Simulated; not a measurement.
# C₄H₉BF₂: inputs that go wrong

3 inputs were typed for C₄H₉BF₂. Each is run as it stands; the log then has to tell whether the result can be used.

Computed with an electronic-structure code, Gaussian basis. Level: the settings change from run to run.

## Step 1: The molecule

An earlier PBE0-D4 in a triple-zeta def2 set relaxation fixed the geometry.

SMILES `CC(C)CB(F)F`, 16 atoms, charge 0, spin multiplicity 1.

Atoms are counted from 1 here; the program's logs count them from 0.

Bond lengths: C1–C2 1.522 Å, C1–H8 1.093 Å, C1–H9 1.095 Å, C1–H10 1.093 Å, C2–C3 1.521 Å, C2–C4 1.528 Å, C2–H11 1.097 Å, C3–H12 1.095 Å, C3–H13 1.093 Å, C3–H14 1.093 Å, C4–B5 1.559 Å, C4–H15 1.097 Å, C4–H16 1.101 Å, B5–F6 1.324 Å, B5–F7 1.324 Å. Angles: C2–C1–H8 111.2°, C2–C1–H9 110.6°, C2–C1–H10 111.8°, H8–C1–H9 107.6°, H8–C1–H10 107.6°, H9–C1–H10 108.0°, C1–C2–C3 110.8°, C1–C2–C4 110.9°, C1–C2–H11 107.9°, C3–C2–C4 111.0°, C3–C2–H11 108.1°, C4–C2–H11 108.0°, C2–C3–H12 110.7°, C2–C3–H13 111.3°, C2–C3–H14 111.4°, H12–C3–H13 107.7°, H12–C3–H14 107.7°, H13–C3–H14 107.9° and more.

## Step 2: Input 1

Contents of in.yaml:

```yaml
crystal:
  periodic: [false, false, false]
  atoms:
    - {symbol: C, position_ang: [1.204027, 0.563313, 0.738986]}
    - {symbol: C, position_ang: [0.367676, -0.327598, -0.169177]}
    - {symbol: C, position_ang: [0.390435, -1.768697, 0.317928]}
    - {symbol: C, position_ang: [-1.065956, 0.192104, -0.273582]}
    - {symbol: B, position_ang: [-1.253859, 1.576534, -0.964257]}
    - {symbol: F, position_ang: [-2.364626, 2.281256, -0.816619]}
    - {symbol: F, position_ang: [-0.341175, 2.106673, -1.763721]}
    - {symbol: H, position_ang: [2.233627, 0.203579, 0.804685]}
    - {symbol: H, position_ang: [0.791613, 0.574825, 1.753216]}
    - {symbol: H, position_ang: [1.237131, 1.593924, 0.376536]}
    - {symbol: Xx, position_ang: [0.811535, -0.298951, -1.171536]}
    - {symbol: H, position_ang: [-0.051033, -1.846251, 1.316743]}
    - {symbol: H, position_ang: [1.412495, -2.151406, 0.376262]}
    - {symbol: H, position_ang: [-0.176861, -2.424405, -0.347720]}
    - {symbol: H, position_ang: [-1.537888, 0.218902, 0.716505]}
    - {symbol: H, position_ang: [-1.679940, -0.516504, -0.850047]}
basis:
  gaussian: {orbitals: STO-3G, fitting: {mean_field: def2-universal-jkfit}}
magnetization: {spin_polarized: true, initial_magnetization: 2}
hamiltonian: {xc: {name: SVWN5}}
output: {forces: true}
```

Run with:

```sh
> dft run in.yaml --threads 4 --pin off --events-out ev --progress --plain --max-ram 11315MiB
```

The program printed:

```text
Error: YAML parse error: error: line 14 column 16: `Xx` is not an element symbol (H … Og, case-exact)
  --> <input>:14:16
   |
12 |     - {symbol: H, position_ang: [0.791613, 0.574825, 1.753216]}
13 |     - {symbol: H, position_ang: [1.237131, 1.593924, 0.376536]}
14 |     - {symbol: Xx, position_ang: [0.811535, -0.298951, -1.171536]}
   |                ^ `Xx` is not an element symbol (H … Og, case-exact)
15 |     - {symbol: H, position_ang: [-0.051033, -1.846251, 1.316743]}
16 |     - {symbol: H, position_ang: [1.412495, -2.151406, 0.376262]}
   |
```

Run time: 0.05 s. Hardware: 4 threads of AMD EPYC 9R45, shared host.

What is wrong: The program refused the input. An element symbol is wrong. It also asks for charge 0 and multiplicity 3, another species or state than the molecule above. Cure: correct the symbol, and set charge and spin to those of the species named.

## Step 3: Input 2

Contents of in.yaml:

```yaml
crystal:
  periodic: [false, false, false]
  atoms:
    - {symbol: C, position_ang: [1.204027, 0.563313, 0.738986]}
    - {symbol: C, position_ang: [0.367676, -0.327598, -0.169177]}
    - {symbol: C, position_ang: [0.390435, -1.768697, 0.317928]}
    - {symbol: C, position_ang: [-1.065956, 0.192104, -0.273582]}
    - {symbol: B, position_ang: [-1.253859, 1.576534, -0.964257]}
    - {symbol: F, position_ang: [-2.364626, 2.281256, -0.816619]}
    - {symbol: F, position_ang: [-0.341175, 2.106673, -1.763721]}
    - {symbol: H, position_ang: [2.233627, 0.203579, 0.804685]}
    - {symbol: H, position_ang: [0.791613, 0.574825, 1.753216]}
    - {symbol: H, position_ang: [1.237131, 1.593924, 0.376536]}
    - {symbol: H, position_ang: [0.811535, -0.298951, -1.171536]}
    - {symbol: H, position_ang: [-0.051033, -1.846251, 1.316743]}
    - {symbol: H, position_ang: [1.412495, -2.151406, 0.376262]}
    - {symbol: H, position_ang: [-0.176861, -2.424405, -0.347720]}
    - {symbol: H, position_ang: [-1.537888, 0.218902, 0.716505]}
    - {symbol: H, position_ang: [-1.679940, -0.516504, -0.850047]}
basis:
  gaussian: {orbitals: STO-3G}
hamiltonian: {xc: {name: HF}}
correlation: {active_space: {window: {electrons: 3, orbitals: 2}}}
output: {forces: true}
```

Launched as before.

The program printed:

```text
Functional definition: HF
  name "HF"
  cite "Fock, Z. Phys. 61, 126 (1930) doi:10.1007/BF01340294"
  parent pbe
  exchange = exact_x
  correlation = 0
628 factors; integrals over basis functions are off by at most 8.4e-5 eV
mean field evaluation 1: about -10213.6314 eV, gradient 2.8e1 eV
mean field evaluation 2: about -10213.9841 eV, gradient 2.8e1 eV
mean field evaluation 4: about -10216.9605 eV, gradient 1.6e0 eV
mean field evaluation 8: about -10216.9695 eV, gradient 1.7e-4 eV
mean field -10216.96947421 eV, -375.4667028667 hartree, gradient 1.3e-6 eV, S^2 0.000000; 0 other end points of the search recorded, 0 dependent functions left out
reference -10216.96947421 eV, -375.4667028667 hartree; 28, 28 occupied and 16, 16 virtual orbitals, 628 factors
Error: 3 electrons in 2 orbitals form no window around the highest filled level of the reference
```

Run time: 0.1 s. Hardware: 4 threads of AMD EPYC 9R45, shared host.

Diagnosis: The run stopped with an error. The active space doesn't fit the electrons. To mend it, choose a window whose electrons and orbitals fit the reference.

## Step 4: Input 3

Contents of in.yaml:

```yaml
crystal:
  periodic: [false, false, false]
  atoms:
    - {symbol: C, position_ang: [2.275282, 1.064508, 1.396481]}
    - {symbol: C, position_ang: [0.694806, -0.619071, -0.319699]}
    - {symbol: C, position_ang: [0.737816, -3.342354, 0.600797]}
    - {symbol: C, position_ang: [-2.014366, 0.363024, -0.516996]}
    - {symbol: B, position_ang: [-2.369451, 2.979218, -1.822182]}
    - {symbol: F, position_ang: [-4.468497, 4.310952, -1.543187]}
    - {symbol: F, position_ang: [-0.644728, 3.981037, -3.332950]}
    - {symbol: H, position_ang: [4.220945, 0.384709, 1.520635]}
    - {symbol: H, position_ang: [1.495932, 1.086263, 3.313099]}
    - {symbol: H, position_ang: [2.337840, 3.012081, 0.711550]}
    - {symbol: H, position_ang: [1.533579, -0.564936, -2.213882]}
    - {symbol: H, position_ang: [-0.096438, -3.488910, 2.488285]}
    - {symbol: H, position_ang: [2.669229, -4.065569, 0.711033]}
    - {symbol: H, position_ang: [-0.334218, -4.581463, -0.657096]}
    - {symbol: H, position_ang: [-2.906188, 0.413664, 1.353999]}
    - {symbol: H, position_ang: [-3.174628, -0.976052, -1.606358]}
basis:
  gaussian: {orbitals: cc-pVTZ}
hamiltonian: {xc: {name: wB97}}
output: {forces: true}
```

Launched as before.

The program printed, cut to the lines that bear on the results:

```text
Functional definition: wB97
  name "wB97"
  cite "Chai & Head-Gordon, J. Chem. Phys. 128, 084106 (2008) doi:10.1063/1.2834918"
  cite "Becke, J. Chem. Phys. 107, 8554 (1997) doi:10.1063/1.475007"
[...]
  # The coefficients of nought are those of the uniform gas.
[...]
      + integral(e_c_pw_opposite_spin*poly(b97_u_opposite, 1, cos1, cos2, cos3, cos4))
1700 factors; their error is unknown
556 factors; integrals over basis functions are off by at most 6.1e-5 eV
[...]
mean field -10344.10571200 eV, -380.1388734292 hartree, gradient 5.9e-5 eV, S^2 0.000000; 0 other end points of the search recorded, 0 dependent functions left out
[...]
reference -10344.10569173 eV, -380.1388726845 hartree; 28, 28 occupied and 308, 308 virtual orbitals, 1700 factors
Total energy: -10344.10569173 eV, -380.1388726845 hartree
[...]
Atom 6 at    -0.644728     3.981037    -3.332950 Å, force    -1.881061    -1.193259     1.770002 eV/Å
Atom 7 at     4.220945     0.384709     1.520635 Å, force    -3.456822     1.014907    -0.346727 eV/Å
Atom 8 at     1.495932     1.086263     3.313099 Å, force     1.254307    -0.155236    -3.446067 eV/Å
Atom 9 at     2.337840     3.012081     0.711550 Å, force    -0.233469    -3.495561     1.055872 eV/Å
Atom 10 at     1.533579    -0.564936    -2.213882 Å, force    -1.622914    -0.059817     3.394409 eV/Å
Atom 11 at    -0.096438    -3.488910     2.488285 Å, force     1.455300     0.388552    -3.335916 eV/Å
Atom 12 at     2.669229    -4.065569     0.711033 Å, force    -3.301543     1.416557    -0.254095 eV/Å
Atom 13 at    -0.334218    -4.581463    -0.657096 Å, force     1.890145     2.281582     2.177330 eV/Å
Atom 14 at    -2.906188     0.413664     1.353999 Å, force     1.384707    -0.018280    -3.416827 eV/Å
Atom 15 at    -3.174628    -0.976052    -1.606358 Å, force     1.866340     2.475172     1.970552 eV/Å
Dipole moment:     2.563246    -3.397467     2.177303 e Å
```

Run time: 4 s. Hardware: 4 threads of AMD EPYC 9R45, shared host; peak memory 0.65 GiB.

**Diagnosis.** The run converged, but a converged run isn't a right one. The coordinates are in bohr but typed as ångström. The shortest distance is 2.06 Å (C1–H8), against 1.09 Å in the relaxed molecule. Its energy is no property of the relaxed molecule. Fix: take the coordinates from the file in ångström.

## Step 5: Summary

```csv
input,level,ended,cause,time
1,SVWN5/STO-3G,refused,an element symbol is wrong,0.05 s
2,HF/STO-3G,stopped by an error,the active space doesn't fit the electrons,0.1 s
3,wB97/cc-pVTZ,converged,the coordinates are in bohr but typed as ångström,4 s
```

1 refused, 1 stopped by an error, 1 converged. A refusal costs next to no computing time. The dangerous case is the input that converges on a wrong geometry, charge, spin, basis or grid: often only a look at the input shows it.
